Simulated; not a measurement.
# GdCl3 (database structure): how the settings move a single-point run

How sensitive is a single-point run of GdCl3 (database structure) to its settings? A reference run comes first, then three runs with altered input.

Method: reference: DFT r2SCAN, plane waves, PAW, scalar-relativistic, collinear spin.

## (1) Starting point

Symmetry: P6_3/m, No. 176, hexagonal system. The conventional cell has a = 7.439 Å, b = 7.439 Å, c = 4.147 Å, α = 90.00°, β = 90.00°, γ = 120.00°. Gd (site symmetry -6) has 9 Cl at 2.85 to 2.94 Å as nearest neighbours. Cl (site symmetry m) is surrounded by 3 Gd at 2.85 to 2.94 Å.

As a file:

```
CELL_PARAMETERS angstrom
7.43875 0.00000 0.00000
-3.71938 6.44215 0.00000
0.00000 0.00000 4.14723
ATOMIC_POSITIONS crystal
Gd 0.33330 0.66670 0.25000
Gd 0.66660 0.33330 0.75000
Cl 0.39000 0.30270 0.25000
Cl 0.08730 0.39000 0.75000
Cl 0.69730 0.08730 0.25000
Cl 0.61000 0.69730 0.75000
Cl 0.91270 0.61000 0.25000
Cl 0.30270 0.91270 0.75000
```

## (2) The reference run

File input.yaml:

```yaml
crystal:
  lattice:
    - [7.43875337, 0.0, 0.0]
    - [-3.71937669, 6.4421544, 0.0]
    - [0.0, 0.0, 4.14723382]
  atoms:
    - { symbol: Gd, position: [0.3333, 0.6667, 0.25], spin: 7.0 }
    - { symbol: Gd, position: [0.6666, 0.3333, 0.75], spin: 7.0 }
    - { symbol: Cl, position: [0.39, 0.3027, 0.25] }
    - { symbol: Cl, position: [0.0873, 0.39, 0.75] }
    - { symbol: Cl, position: [0.6973, 0.0873, 0.25] }
    - { symbol: Cl, position: [0.61, 0.6973, 0.75] }
    - { symbol: Cl, position: [0.9127, 0.61, 0.25] }
    - { symbol: Cl, position: [0.3027, 0.9127, 0.75] }
kpoints:
  mp_grid: { grid: [3, 3, 4], shift: [0, 0, 0] }
magnetization:
  spin_polarized: true
scf:
  occupations: { method: fermi_dirac }
hamiltonian:
  pseudopotentials: { kind: paw }
  xc: r2scan
basis:
  ecutwfc: 500
output:
  forces: true
  stress: true
  eigenvalues: true
```

The run is started by

```console
> dft run input.yaml --threads 1 --pin off --max-ram 2560MiB --backend cpu --events-out ev --progress --plain --runs-dir out
```

Output, shortened:

```text
Warning: RAYON_NUM_THREADS=1 ignored (pool sized by the plan → 1); use --threads N
[...]
Pseudopotentials: kind: paw
Pseudopotential: Gd, paw, valence charge 18, recommended cutoff 500 eV (meta_gga), Gd.paw
Pseudopotential: Cl, paw, valence charge 7, recommended cutoff 500 eV (meta_gga), Cl.paw
Functional definition: r2SCAN
[...]
Crystal: 8 atoms, lattice volume = 198.742 Å³
Basis set: ecut = 500 eV, 5073 PW (Γ), exchange–correlation on 240×240×128 points (64 copies of the dense FFT grid, shifted against one another)
Bands: 56, of which v1, the nominal top of the filled ones, is band 39 counted from 1 (38 counted from 0)
Symmetry: 2 space group operations
Space group: Pm (ITA 6), of the structure as read, at distance tolerance 5.8e-5 Å
Magnetic group: BNS 6.18 (UNI 25), of the structure as read, at distance tolerance 5.8e-5 Å
k-points: 15 of 36 (time reversal used)
[...]
Starting moments: Σ|m| = 14 μB on 2 of 8 sites
[...]
SCF iter   1: F=—  HF=-25219.331455 eV  |F-HF|=—  |Δ(HF+E_count)|=         —  Δρ=4.54e-2 (↑4.54e-2 ↓3.42e-2)  dr2=2.84e1  dr2_τ=1.96e-1  dr2_m=1.92e-1  M=13.749 μB ∫|m|=13.849 μB  β_m=1.00  ethr=3.10e-3  ⟨swp⟩=7.3  Hψ=6361  notcnv=0
[...]
spin=Collinear: Resta preconditioning applied to the charge; magnetization (m = ρ↑ − ρ↓) channel mixes plain (no charge-response kernel on spin).
[...]
SCF iter  26: F=-25214.386621 eV  HF=-25214.386621 eV  |F-HF|=4.44e-8  |Δ(HF+E_count)|=   1.46e-7  Δρ=3.00e-6 (↑2.33e-6 ↓3.00e-6)  dr2=6.31e-8  dr2_τ=2.57e-10  dr2_m=4.01e-10  M=14.000 μB ∫|m|=14.270 μB  ethr=1.28e-10  ⟨swp⟩=8.9  Hψ=6402  notcnv=0
[...]
this state was not tested for a lower state beside it, because the mixer in use, unlike msr1, does not test its closes by its own steps (another_mixer; see scf.mixing.algorithm and scf.lower_state_search)
SCF converged after 26 iterations
Magnetization: 14.0000 μB (46.0000 up, 32.0000 down)
Absolute magnetization: 14.2706 μB (∫|ρ↑−ρ↓|, with the PAW one-centre terms)
Spin contamination: 0.0273 ħ² per cell (⟨S²⟩ above its minimum at these occupations)
[...]
Free energy (F): -25214.386621 eV
[...]
E sigma→0 (E₀):  -25214.386621 eV
Entropy (-TS):   -0.000000 eV (-0.000 meV/atom)
Fermi energy:    6.066896 eV
[...]
--- Forces (eV/Å), atoms counted from 1 ---
  atom   1  Gd     0.00188136    -0.00171092     0.00000000
  atom   2  Gd     0.00188655     0.00171075     0.00000000
  atom   3  Cl     0.10495135     0.06097810     0.00000000
  atom   4  Cl    -0.00057571     0.12246992     0.00000000
  atom   5  Cl    -0.10630746     0.06068620     0.00000000
  atom   6  Cl    -0.10639020    -0.06144298     0.00000000
  atom   7  Cl    -0.00018590    -0.12239471     0.00000000
  atom   8  Cl     0.10473967    -0.06029639     0.00000000
[...]
--- Stress (GPa, compression-positive) ---
       -0.988563      -0.001133       0.000000
       -0.001133      -0.986797       0.000000
        0.000000       0.000000      -1.326597
  P = ⅓ Tr σ = -1.1007 GPa (-11.007 kbar)
--- Band table (eV; the first three rows and the last of 30) ---
[...]
```

Run time: 58 s. Hardware: 1 thread of AMD EPYC 9R45 (Zen 5), shared host; peak memory 1.2 GiB.

## (3) Changed: dr2_threshold 1.0e-06

input.yaml, as its differences from that of step 2:

```diff
@@ -20,2 +20,3 @@
   occupations: { method: fermi_dirac }
+  convergence: { dr2_threshold: 1.0e-06 }
 hamiltonian:
@@ -29 +30,5 @@
   eigenvalues: true
+  write_density: true
+  write_potential: true
+  elf: true
+  volumetric_format: npy
```

The run is started by

```console
> dft run input.yaml --threads 1 --pin off --max-ram 2560MiB --backend cpu --events-out ev --progress --plain --runs-dir out
```

Output, shortened:

```text
Warning: scf.convergence.dr2_threshold = 1e-6 eV is looser than this run's default, which is 1e-7 eV or tighter. The error in the forces grows as the threshold's square root, so leave the key out unless less accurate forces are enough
Warning: output.stress: scf.convergence.dr2_threshold = 1e-6 eV is looser than the 8e-10 eV advised for a printed stress (1e-10 eV for each atom of the cell: 8). What an SCF threshold leaves in a stress goes as its square root, and in the free energy as the threshold itself, and one [...]
Warning: RAYON_NUM_THREADS=1 ignored (pool sized by the plan → 1); use --threads N
[...]
Pseudopotentials: kind: paw
Pseudopotential: Gd, paw, valence charge 18, recommended cutoff 500 eV (meta_gga), Gd.paw
Pseudopotential: Cl, paw, valence charge 7, recommended cutoff 500 eV (meta_gga), Cl.paw
Functional definition: r2SCAN
[...]
Crystal: 8 atoms, lattice volume = 198.742 Å³
Basis set: ecut = 500 eV, 5073 PW (Γ), exchange–correlation on 240×240×128 points (64 copies of the dense FFT grid, shifted against one another)
Bands: 56, of which v1, the nominal top of the filled ones, is band 39 counted from 1 (38 counted from 0)
[...]
SCF converged after 24 iterations
Magnetization: 14.0000 μB (46.0000 up, 32.0000 down)
Absolute magnetization: 14.2707 μB (∫|ρ↑−ρ↓|, with the PAW one-centre terms)
Spin contamination: 0.0273 ħ² per cell (⟨S²⟩ above its minimum at these occupations)
[...]
Free energy (F): -25214.386621 eV
[...]
E sigma→0 (E₀):  -25214.386621 eV
Entropy (-TS):   -0.000000 eV (-0.000 meV/atom)
Fermi energy:    6.067480 eV
[...]
--- Forces (eV/Å), atoms counted from 1 ---
  atom   1  Gd     0.00188173    -0.00171076     0.00000000
  atom   2  Gd     0.00188657     0.00171056     0.00000000
  atom   3  Cl     0.10483004     0.06085280     0.00000000
  atom   4  Cl    -0.00053242     0.12229875     0.00000000
  atom   5  Cl    -0.10613818     0.06064399     0.00000000
  atom   6  Cl    -0.10626344    -0.06131955     0.00000000
  atom   7  Cl    -0.00023414    -0.12222756     0.00000000
  atom   8  Cl     0.10456918    -0.06024823     0.00000000
[...]
--- Stress (GPa, compression-positive) ---
       -0.988657      -0.001132       0.000000
       -0.001133      -0.986891       0.000000
        0.000000       0.000000      -1.327058
  P = ⅓ Tr σ = -1.1009 GPa (-11.009 kbar)
--- Band table (eV; the first three rows and the last of 30) ---
[...]
```

Wall time 60 s (1 thread of AMD EPYC 9R45 (Zen 5), shared host); peak memory 1.2 GiB.

With the changed convergence setting the energy agrees within 0.5 meV/atom.

[end of part 1 of 2]
